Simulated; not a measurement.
# SrMg3: a listed cell, distorted in several ways

Aim: see how energy, forces, stress and gap of SrMg3 answer to further strains and shifts, swapped elements, distortions that keep the symmetry, other functionals. Nothing is relaxed unless a step says so.

Program: an electronic-structure code. Level of theory: DFT PBE, scalar-relativistic, plane waves, PAW. These are calculated values, not measurements.

## (1) The system as given

Symmetry: P-6m2, No. 187, hexagonal system. Conventional cell: a = 3.569 Å, b = 3.569 Å, c = 10.942 Å, α = 90.00°, β = 90.00°, γ = 120.00°. Sr (site symmetry -6m2) has 6 Sr at 3.57 Å and 6 Mg at 3.62 Å as nearest neighbours. Mg (site symmetry -6m2) has 12 Mg at 3.24 to 3.57 Å as nearest neighbours. Mg (site symmetry 3m) is surrounded by 9 Mg at 3.24 to 3.57 Å and 3 Sr at 3.62 Å.

Structure file:

```
CELL_PARAMETERS angstrom
3.56868 0.00000 0.00000
-1.78434 3.09057 0.00000
0.00000 0.00000 10.94239
ATOMIC_POSITIONS crystal
Sr 0.66667 0.33333 0.50000
Mg 0.66667 0.33333 0.00000
Mg 0.00000 0.00000 0.22818
Mg 0.00000 0.00000 0.77182
```

The structure comes from the Materials Project (structure only).

## (2) A change within the space group

Against the listed cell: strain xx, yy, zz, yz, xz, xy = -0.1, -0.1, -1.6, +0.0, +0.0, +0.0 %; atoms moved by 0.06 Å root mean square, at most 0.08 Å.

Contents of input.yaml:

```yaml
crystal:
  lattice:
    - [3.5658625075, 0.0, 0.0]
    - [-1.7829312538, 3.0881275179, 0.0]
    - [0.0, 0.0, 10.7696126145]
  atoms:
    - { symbol: Sr, position: [0.66666667, 0.33333333, 0.5] }
    - { symbol: Mg, position: [0.66666667, 0.33333333, 0.0] }
    - { symbol: Mg, position: [0.0, 0.0, 0.2204254975] }
    - { symbol: Mg, position: [0.0, 0.0, 0.7795745025] }
basis:
  ecutwfc: 420
kpoints:
  mp_grid: { grid: [15, 15, 4] }
hamiltonian:
  xc: pbe
scf:
  occupations: { method: gaussian, width: 0.1 }
output:
  forces: true
  stress: true
  eigenvalues: true
```

The run is started by

```console
$ dft run input.yaml --threads 1 --pin off --max-ram 1331MiB --backend cpu --events-out ev --progress --plain --runs-dir out
```

Standard output, cut to the lines that bear on the results:

```text
Warning: RAYON_NUM_THREADS=1 ignored (pool sized by the plan → 1); use --threads N
[...]
Pseudopotentials: kind: paw
Pseudopotential: Sr, paw, valence charge 10, recommended cutoff 420 eV (normal), Sr.paw
Pseudopotential: Mg, paw, valence charge 10, recommended cutoff 420 eV (normal), Mg.paw
Functional definition: PBE
[...]
Crystal: 4 atoms, lattice volume = 118.593 Å³
Basis set: ecut = 420 eV, 2273 PW (Γ), exchange–correlation on 48×48×144 points (8 copies of the dense FFT grid, shifted against one another)
Bands: 24, of which v1, the nominal top of the filled ones, is band 20 counted from 1 (19 counted from 0)
Symmetry: 12 space group operations
Space group: P-6m2 (ITA 187), of the structure as read, at distance tolerance 4.9e-5 Å
k-points: 81 of 900 (time reversal used)
[...]
SCF iter   1: F=—  HF=-9314.995575 eV  |F-HF|=—  |Δ(HF+E_count)|=         —  Δρ=2.84e-3  dr2=1.84e-1  ethr=1.77e-3  ⟨swp⟩=6.8  Hψ=10001  notcnv=0
[...]
SCF iter   8: F=-9314.984421 eV  HF=-9314.984421 eV  |F-HF|=9.42e-9  |Δ(HF+E_count)|=   9.45e-9  Δρ=1.14e-6  dr2=1.02e-8  ethr=2.50e-10  ⟨swp⟩=6.0  Hψ=7945  notcnv=0
[...]
SCF converged after 8 iterations
Free energy (F): -9314.984421 eV
[...]
E sigma→0 (E₀):  -9314.977410 eV
Entropy (-TS):   -0.014021 eV (-3.505 meV/atom)
Fermi energy:    5.552842 eV
[...]
--- Forces (eV/Å), atoms counted from 1 ---
  atom   1  Sr     0.00000000     0.00000000     0.00000000
  atom   2  Mg     0.00000000     0.00000000     0.00000000
  atom   3  Mg    -0.00000000     0.00000000     0.16376655
  atom   4  Mg     0.00000000     0.00000000    -0.16376655
[...]
--- Stress (GPa, compression-positive) ---
        0.383978      -0.000000       0.000000
       -0.000000       0.383978       0.000000
        0.000000       0.000000       0.838329
  P = ⅓ Tr σ = 0.5354 GPa (5.354 kbar)
--- Band table (eV; the first three rows and the last of 81) ---
  k-point 0: bands = ["-70.6141", "-70.5956", "-70.5955", "-37.3724", "-37.3668", "-37.3668", "-37.3505", "-37.3505", "-37.3499", "-37.3499", "-37.3451", "-37.3407", "-30.3419", "-12.3535", "-12.0246", "-12.0246", "-0.4480", "1.0515", "1.8548", "4.7547", "5.2337", "8.6982", "8.6982", "8.7137"]
[...]
```

It took 30 s on 1 thread of an x86-64 CPU, shared host; peak memory 0.46 GiB.

## (3) A change within a subgroup

What differs from the listed cell: strain xx, yy, zz, yz, xz, xy = +0.5, +0.5, +3.5, +0.0, +0.0, +0.0 %; atoms moved by 0.10 Å root mean square, at most 0.17 Å.

Contents of input.yaml:

```yaml
crystal:
  lattice:
    - [3.5864538013, 0.0, 0.0]
    - [-1.7932269007, 3.1059601015, 0.0]
    - [0.0, 0.0, 11.3251579071]
  atoms:
    - { symbol: Sr, position: [0.66666667, 0.33333333, 0.5052044332] }
    - { symbol: Mg, position: [0.66666667, 0.33333333, 0.0045356821] }
    - { symbol: Mg, position: [0.0, 0.0, 0.2342409744] }
    - { symbol: Mg, position: [0.0, 0.0, 0.7560189103] }
basis:
  ecutwfc: 420
kpoints:
  mp_grid: { grid: [12, 12, 4] }
hamiltonian:
  xc: pbe
scf:
  occupations: { method: gaussian, width: 0.1 }
output:
  forces: true
  stress: true
  eigenvalues: true
  populations: true
```

The run is started by

```console
$ dft run input.yaml --threads 1 --pin off --max-ram 1331MiB --backend cpu --events-out ev --progress --plain --runs-dir out
```

Standard output, cut to the lines that bear on the results:

```text
Warning: RAYON_NUM_THREADS=1 ignored (pool sized by the plan → 1); use --threads N
[...]
[... 4 set-up lines as earlier in the session ...]
[...]
Crystal: 4 atoms, lattice volume = 126.155 Å³
Basis set: ecut = 420 eV, 2431 PW (Γ), exchange–correlation on 48×48×160 points (8 copies of the dense FFT grid, shifted against one another)
Bands: 24, of which v1, the nominal top of the filled ones, is band 20 counted from 1 (19 counted from 0)
Symmetry: 6 space group operations
Space group: P3m1 (ITA 156), of the structure as read, at distance tolerance 5.0e-5 Å
k-points: 69 of 576 (time reversal used)
[...]
SCF converged after 7 iterations
Free energy (F): -9314.889547 eV
[...]
E sigma→0 (E₀):  -9314.881587 eV
Entropy (-TS):   -0.015920 eV (-3.980 meV/atom)
Fermi energy:    5.040840 eV
[...]
--- Forces (eV/Å), atoms counted from 1 ---
  atom   1  Sr     0.00000000     0.00000000    -0.26750401
  atom   2  Mg     0.00000000     0.00000000    -0.12443169
  atom   3  Mg    -0.00000000     0.00000000    -0.12562722
  atom   4  Mg     0.00000000    -0.00000000     0.51758404
[...]
--- Stress (GPa, compression-positive) ---
       -0.273334       0.000000      -0.000000
        0.000000      -0.273334       0.000000
       -0.000000       0.000000      -1.830057
  P = ⅓ Tr σ = -0.7922 GPa (-7.922 kbar)
--- Band table (eV; the first three rows and the last of 69) ---
[... band rows left out ...]
[...]
--- Löwdin populations: 4 sites ---
  site symbol       q [e]
     0     Sr      9.3436
     1     Mg      9.5520
     2     Mg      9.5477
     3     Mg      9.5574
  spilling = 0.049985 (of n_electrons = 40.000000)
```

Run time: 36 s. Hardware: 1 thread of an x86-64 CPU, shared host; peak memory 0.44 GiB.

Per atom:

| atom | Löwdin electrons |
| --- | --- |
| Sr1 | 9.34 |
| Mg2 | 9.55 |
| Mg3 | 9.55 |
| Mg4 | 9.56 |

The Löwdin counts miss 2.00 of the 40 electrons, which the atomic orbitals do not span, so they are no charges.

## (4) A change within the space group

What differs from the listed cell: strain xx, yy, zz, yz, xz, xy = +1.6, +1.6, +4.6, +0.0, +0.0, +0.0 %; atoms moved by 0.25 Å root mean square, at most 0.35 Å.

Contents of input.yaml:

```yaml
crystal:
  lattice:
    - [3.6251026248, 0.0, 0.0]
    - [-1.8125513125, 3.1394309645, 0.0]
    - [0.0, 0.0, 11.4436640233]
  atoms:
    - { symbol: Sr, position: [0.66666667, 0.33333333, 0.5] }
    - { symbol: Mg, position: [0.66666667, 0.33333333, 0.0] }
    - { symbol: Mg, position: [0.0, 0.0, 0.260490427] }
    - { symbol: Mg, position: [0.0, 0.0, 0.739509573] }
basis:
  ecutwfc: 420
kpoints:
  mp_grid: { grid: [15, 15, 4] }
hamiltonian:
  xc: pbe
scf:
  occupations: { method: gaussian, width: 0.1 }
output:
  forces: true
  stress: true
  eigenvalues: true
```

The run is started by

```console
$ dft run input.yaml --threads 1 --pin off --max-ram 1331MiB --backend cpu --events-out ev --progress --plain --runs-dir out
```

Standard output, cut to the lines that bear on the results:

```text
Warning: RAYON_NUM_THREADS=1 ignored (pool sized by the plan → 1); use --threads N
[...]
[... 4 set-up lines as earlier in the session ...]
[...]
Crystal: 4 atoms, lattice volume = 130.238 Å³
Basis set: ecut = 420 eV, 2499 PW (Γ), exchange–correlation on 50×50×160 points (8 copies of the dense FFT grid, shifted against one another)
Bands: 24, of which v1, the nominal top of the filled ones, is band 20 counted from 1 (19 counted from 0)
[... 1 set-up line as earlier in the session ...]
Space group: P-6m2 (ITA 187), of the structure as read, at distance tolerance 5.1e-5 Å
k-points: 81 of 900 (time reversal used)
[...]
SCF iter   1: F=—  HF=-9314.667806 eV  |F-HF|=—  |Δ(HF+E_count)|=         —  Δρ=3.75e-3  dr2=4.14e-1  ethr=1.77e-3  ⟨swp⟩=6.9  Hψ=9804  notcnv=0
[...]
SCF iter   8: F=-9314.641735 eV  HF=-9314.641735 eV  |F-HF|=5.86e-9  |Δ(HF+E_count)|=   1.26e-8  Δρ=1.83e-6  dr2=7.36e-9  ethr=2.50e-10  ⟨swp⟩=4.1  Hψ=6248  notcnv=0
[...]
SCF converged after 8 iterations
Free energy (F): -9314.641735 eV
[...]
E sigma→0 (E₀):  -9314.633683 eV
Entropy (-TS):   -0.016104 eV (-4.026 meV/atom)
Fermi energy:    4.795255 eV
[...]
--- Forces (eV/Å), atoms counted from 1 ---
  atom   1  Sr     0.00000000     0.00000000     0.00000000
  atom   2  Mg     0.00000000     0.00000000     0.00000000
  atom   3  Mg    -0.00000000     0.00000000    -0.74637425
  atom   4  Mg    -0.00000000     0.00000000     0.74637425
[...]
--- Stress (GPa, compression-positive) ---
       -0.405693      -0.000000       0.000000
       -0.000000      -0.405693       0.000000
        0.000000       0.000000      -0.749908
  P = ⅓ Tr σ = -0.5204 GPa (-5.204 kbar)
--- Band table (eV; the first three rows and the last of 81) ---
[... band rows left out ...]
[...]
```

Run time: 36 s. Hardware: 1 thread of an x86-64 CPU, shared host; peak memory 0.47 GiB.

## (5) Functional and cell changed: LDA

Against the listed cell: strain xx, yy, zz, yz, xz, xy = +2.8, +2.8, +5.8, +0.0, +0.0, +0.0 %; atoms moved by 0.03 Å root mean square, at most 0.04 Å.

Contents of input.yaml:

```yaml
crystal:
  lattice:
    - [3.6695683996, 0.0, 0.0]
    - [-1.8347841999, 3.177939455, 0.0]
    - [0.0, 0.0, 11.5800062401]
  atoms:
    - { symbol: Sr, position: [0.66666667, 0.33333333, 0.5] }
    - { symbol: Mg, position: [0.66666667, 0.33333333, 0.0] }
    - { symbol: Mg, position: [0.0, 0.0, 0.2320572512] }
    - { symbol: Mg, position: [0.0, 0.0, 0.7679427488] }
basis:
  ecutwfc: 420
kpoints:
  mp_grid: { grid: [15, 15, 4] }
hamiltonian:
  xc: lda
scf:
  occupations: { method: gaussian, width: 0.1 }
output:
  forces: true
  stress: true
  eigenvalues: true
```

The run is started by

```console
$ dft run input.yaml --threads 1 --pin off --max-ram 1331MiB --backend cpu --events-out ev --progress --plain --runs-dir out
```

Standard output, cut to the lines that bear on the results:

```text
Warning: RAYON_NUM_THREADS=1 ignored (pool sized by the plan → 1); use --threads N
[...]
[... 3 set-up lines as earlier in the session ...]
Functional definition: SPW92
[...]
Crystal: 4 atoms, lattice volume = 135.042 Å³
Basis set: ecut = 420 eV, 2619 PW (Γ)
Bands: 24, of which v1, the nominal top of the filled ones, is band 20 counted from 1 (19 counted from 0)
[... 2 set-up lines as earlier in the session ...]
k-points: 81 of 900 (time reversal used)
[...]
SCF iter   1: F=—  HF=-9148.282289 eV  |F-HF|=—  |Δ(HF+E_count)|=         —  Δρ=5.20e-3  dr2=2.07e-1  ethr=1.77e-3  ⟨swp⟩=6.8  Hψ=9627  notcnv=0
[...]
SCF iter   8: F=-9148.262798 eV  HF=-9148.262798 eV  |F-HF|=4.42e-9  |Δ(HF+E_count)|=   9.89e-9  Δρ=2.14e-6  dr2=3.52e-9  ethr=2.50e-10  ⟨swp⟩=6.1  Hψ=8416  notcnv=0
[...]
SCF converged after 8 iterations
Free energy (F): -9148.262798 eV
[...]
E sigma→0 (E₀):  -9148.255223 eV
Entropy (-TS):   -0.015151 eV (-3.788 meV/atom)
Fermi energy:    4.378605 eV
[...]
--- Forces (eV/Å), atoms counted from 1 ---
  atom   1  Sr    -0.00000000    -0.00000000     0.00000000
  atom   2  Mg     0.00000000    -0.00000000     0.00000000
  atom   3  Mg    -0.00000000     0.00000000    -0.09016331
  atom   4  Mg    -0.00000000    -0.00000000     0.09016331
[...]
--- Stress (GPa, compression-positive) ---
       -2.718766       0.000000       0.000000
       -0.000000      -2.718766       0.000000
        0.000000       0.000000      -4.594062
  P = ⅓ Tr σ = -3.3439 GPa (-33.439 kbar)
--- Band table (eV; the first three rows and the last of 81) ---
[... band rows left out ...]
[...]
```

Wall time 35 s (1 thread of an x86-64 CPU, shared host); peak memory 0.47 GiB.

## (6) Substitution of an element, cell strained: Mg → Cd, first probe

The change: Cd takes all sites of Mg, and lengths are scaled by 1.009 as a first guess of the size; strain xx, yy, zz, yz, xz, xy = -2.0, -2.0, -2.0, +0.0, +0.0, +0.0 %.

Contents of input.yaml:

```yaml
crystal:
  lattice:
    - [3.5289110945, 0.0, 0.0]
    - [-1.7644555473, 3.0561266556, 0.0]
    - [0.0, 0.0, 10.8204470416]
  atoms:
    - { symbol: Sr, position: [0.66666667, 0.33333333, 0.5] }
    - { symbol: Cd, position: [0.66666667, 0.33333333, 0.0] }
    - { symbol: Cd, position: [0.0, 0.0, 0.22818] }
    - { symbol: Cd, position: [0.0, 0.0, 0.77182] }
basis:
  ecutwfc: 420
kpoints:
  mp_grid: { grid: [6, 6, 2] }
hamiltonian:
  xc: pbe
scf:
  occupations: { method: gaussian, width: 0.1 }
output:
  forces: true
  stress: true
  eigenvalues: true
```

The run is started by

```console
$ dft run input.yaml --threads 1 --pin off --max-ram 1331MiB --backend cpu --events-out ev --progress --plain --runs-dir out
```

Standard output, cut to the lines that bear on the results:

```text
[...]
SCF converged after 9 iterations
Free energy (F): -28307.338585 eV
[...]
E sigma→0 (E₀):  -28307.329917 eV
Entropy (-TS):   -0.017336 eV (-4.334 meV/atom)
Fermi energy:    10.160554 eV
[...]
--- Forces (eV/Å), atoms counted from 1 ---
  atom   1  Sr    -0.00000000     0.00000000     0.00000000
  atom   2  Cd    -0.00000000    -0.00000000     0.00000000
  atom   3  Cd    -0.00000000    -0.00000000    -0.06371938
  atom   4  Cd    -0.00000000    -0.00000000     0.06371938
[...]
--- Stress (GPa, compression-positive) ---
        1.900630      -0.000000      -0.000000
        0.000000       1.900630       0.000000
       -0.000000       0.000000      -2.963939
  P = ⅓ Tr σ = 0.2791 GPa (2.791 kbar)
--- Band table (eV; the first three rows and the last of 14) ---
[...]
```

Wall time 11 s (1 thread of an x86-64 CPU, shared host); peak memory 0.36 GiB.

## (7) Substitution of an element, cell strained: Mg → Cd

Changes to input.yaml since step 6:

```diff
@@ -13,3 +13,3 @@
 kpoints:
-  mp_grid: { grid: [6, 6, 2] }
+  mp_grid: { grid: [15, 15, 4] }
 hamiltonian:
```

The run is started by

```console
$ dft run input.yaml --threads 1 --pin off --max-ram 1331MiB --backend cpu --events-out ev --progress --plain --runs-dir out
```

Standard output, cut to the lines that bear on the results:

```text
Warning: RAYON_NUM_THREADS=1 ignored (pool sized by the plan → 1); use --threads N
[...]
[... 2 set-up lines as earlier in the session ...]
Pseudopotential: Cd, paw, valence charge 20, recommended cutoff 420 eV (normal), Cd.paw
[... 1 set-up line as earlier in the session ...]
[...]
Crystal: 4 atoms, lattice volume = 116.696 Å³
Basis set: ecut = 420 eV, 2251 PW (Γ), exchange–correlation on 48×48×150 points (8 copies of the dense FFT grid, shifted against one another)
Bands: 42, of which v1, the nominal top of the filled ones, is band 35 counted from 1 (34 counted from 0)
[... 2 set-up lines as earlier in the session ...]
k-points: 81 of 900 (time reversal used)
[...]
SCF iter   1: F=—  HF=-28307.403733 eV  |F-HF|=—  |Δ(HF+E_count)|=         —  Δρ=2.27e-3  dr2=6.44e-2  ethr=1.77e-3  ⟨swp⟩=8.0  Hψ=14276  notcnv=0  defer=1
[...]
SCF iter   7: F=-28307.403032 eV  HF=-28307.403032 eV  |F-HF|=2.54e-8  |Δ(HF+E_count)|=   7.18e-8  Δρ=5.17e-6  dr2=5.24e-8  ethr=1.43e-10  ⟨swp⟩=10.1  Hψ=15071  notcnv=0
[...]
SCF converged after 7 iterations
Free energy (F): -28307.403032 eV
[...]
E sigma→0 (E₀):  -28307.397201 eV
Entropy (-TS):   -0.011662 eV (-2.915 meV/atom)
Fermi energy:    10.202860 eV
[...]
--- Forces (eV/Å), atoms counted from 1 ---
  atom   1  Sr    -0.00000000    -0.00000000     0.00000000
  atom   2  Cd    -0.00000000     0.00000000     0.00000000
  atom   3  Cd    -0.00000000    -0.00000000     0.06311956
  atom   4  Cd    -0.00000000    -0.00000000    -0.06311956
[...]
--- Stress (GPa, compression-positive) ---
        1.540925      -0.000000      -0.000000
       -0.000000       1.540925       0.000000
       -0.000000       0.000000      -3.138936
  P = ⅓ Tr σ = -0.0190 GPa (-0.190 kbar)
--- Band table (eV; the first three rows and the last of 81) ---
[...]
```

Run time: 48 s. Hardware: 1 thread of an x86-64 CPU, shared host; peak memory 0.54 GiB.

## (8) A change within the space group

What differs from the listed cell: strain xx, yy, zz, yz, xz, xy = -1.7, -1.7, +1.3, +0.0, +0.0, +0.0 %; atoms moved by 0.10 Å root mean square, at most 0.14 Å.

Contents of input.yaml:

```yaml
crystal:
  lattice:
    - [3.5077643684, 0.0, 0.0]
    - [-1.7538821842, 3.0378130535, 0.0]
    - [0.0, 0.0, 11.0838781415]
  atoms:
    - { symbol: Sr, position: [0.66666667, 0.33333333, 0.5] }
    - { symbol: Mg, position: [0.66666667, 0.33333333, 0.0] }
    - { symbol: Mg, position: [0.0, 0.0, 0.2411041708] }
    - { symbol: Mg, position: [0.0, 0.0, 0.7588958292] }
basis:
  ecutwfc: 420
kpoints:
  mp_grid: { grid: [15, 15, 4] }
hamiltonian:
  xc: pbe
scf:
  occupations: { method: gaussian, width: 0.1 }
output:
  forces: true
  stress: true
  eigenvalues: true
  populations: true
```

The run is started by

```console
$ dft run input.yaml --threads 1 --pin off --max-ram 1331MiB --backend cpu --events-out ev --progress --plain --runs-dir out
```

Standard output, cut to the lines that bear on the results:

```text
Warning: RAYON_NUM_THREADS=1 ignored (pool sized by the plan → 1); use --threads N
[...]
[... 4 set-up lines as earlier in the session ...]
[...]
Crystal: 4 atoms, lattice volume = 118.109 Å³
Basis set: ecut = 420 eV, 2299 PW (Γ), exchange–correlation on 48×48×150 points (8 copies of the dense FFT grid, shifted against one another)
Bands: 24, of which v1, the nominal top of the filled ones, is band 20 counted from 1 (19 counted from 0)
[... 2 set-up lines as earlier in the session ...]
k-points: 81 of 900 (time reversal used)
[...]
SCF converged after 7 iterations
Free energy (F): -9314.914502 eV
[...]
E sigma→0 (E₀):  -9314.906896 eV
Entropy (-TS):   -0.015212 eV (-3.803 meV/atom)
Fermi energy:    5.545434 eV
[...]
--- Forces (eV/Å), atoms counted from 1 ---
  atom   1  Sr     0.00000000     0.00000000     0.00000000
  atom   2  Mg    -0.00000000     0.00000000     0.00000000
  atom   3  Mg    -0.00000000     0.00000000    -0.41582834
  atom   4  Mg    -0.00000000     0.00000000     0.41582834
[...]
--- Stress (GPa, compression-positive) ---
        0.656116       0.000000       0.000000
        0.000000       0.656116       0.000000
        0.000000       0.000000      -0.046697
  P = ⅓ Tr σ = 0.4218 GPa (4.218 kbar)
--- Band table (eV; the first three rows and the last of 81) ---
[... band rows left out ...]
[...]
--- Löwdin populations: 4 sites ---
  site symbol       q [e]
     0     Sr      9.3300
     1     Mg      9.5355
     2     Mg      9.5335
     3     Mg      9.5335
  spilling = 0.051687 (of n_electrons = 40.000000)
```

Wall time 36 s (1 thread of an x86-64 CPU, shared host); peak memory 0.45 GiB.

Per atom:

| atom | Löwdin electrons |
| --- | --- |
| Sr1 | 9.33 |
| Mg2 | 9.54 |
| Mg3 | 9.53 |
| Mg4 | 9.53 |

The Löwdin counts miss 2.07 of the 40 electrons, which the atomic orbitals do not span, so they are no charges.

## (9) Results

| step | case | energy (meV/atom) | pressure (GPa) | largest force (eV/Å) | gap on the mesh (eV) |
| --- | --- | --- | --- | --- | --- |
| 2 | a change within the space group | +0.0 | 0.5 | 0.16 | 0.00 |
| 3 | a change within a subgroup | +24.0* | -0.8 | 0.52 | 0.00 |
| 4 | a change within the space group | +85.9 | -0.5 | 0.75 | 0.00 |
| 5 | functional and cell changed: LDA | n/a | -3.3 | 0.09 | 0.00 |
| 7 | substitution of an element, cell strained: Mg → Cd | n/a | 0.0 | 0.06 | 0.00 |
| 8 | a change within the space group | +17.6 | 0.4 | 0.42 | 0.00 |

Energies are counted from step 2, with the smearing taken to zero; a star marks another k mesh, which can shift energies by itself, so starred rows don't rank against the others. Other atoms or functionals have another zero of energy (n/a). A gap of 0.00 means none on the mesh at this level.

Among the distorted cells of the listed formula and level the largest force, 0.75 eV/Å, comes in step 4, shared by 2 atoms. The distorted cells of the listed formula and level show no gap on the mesh.
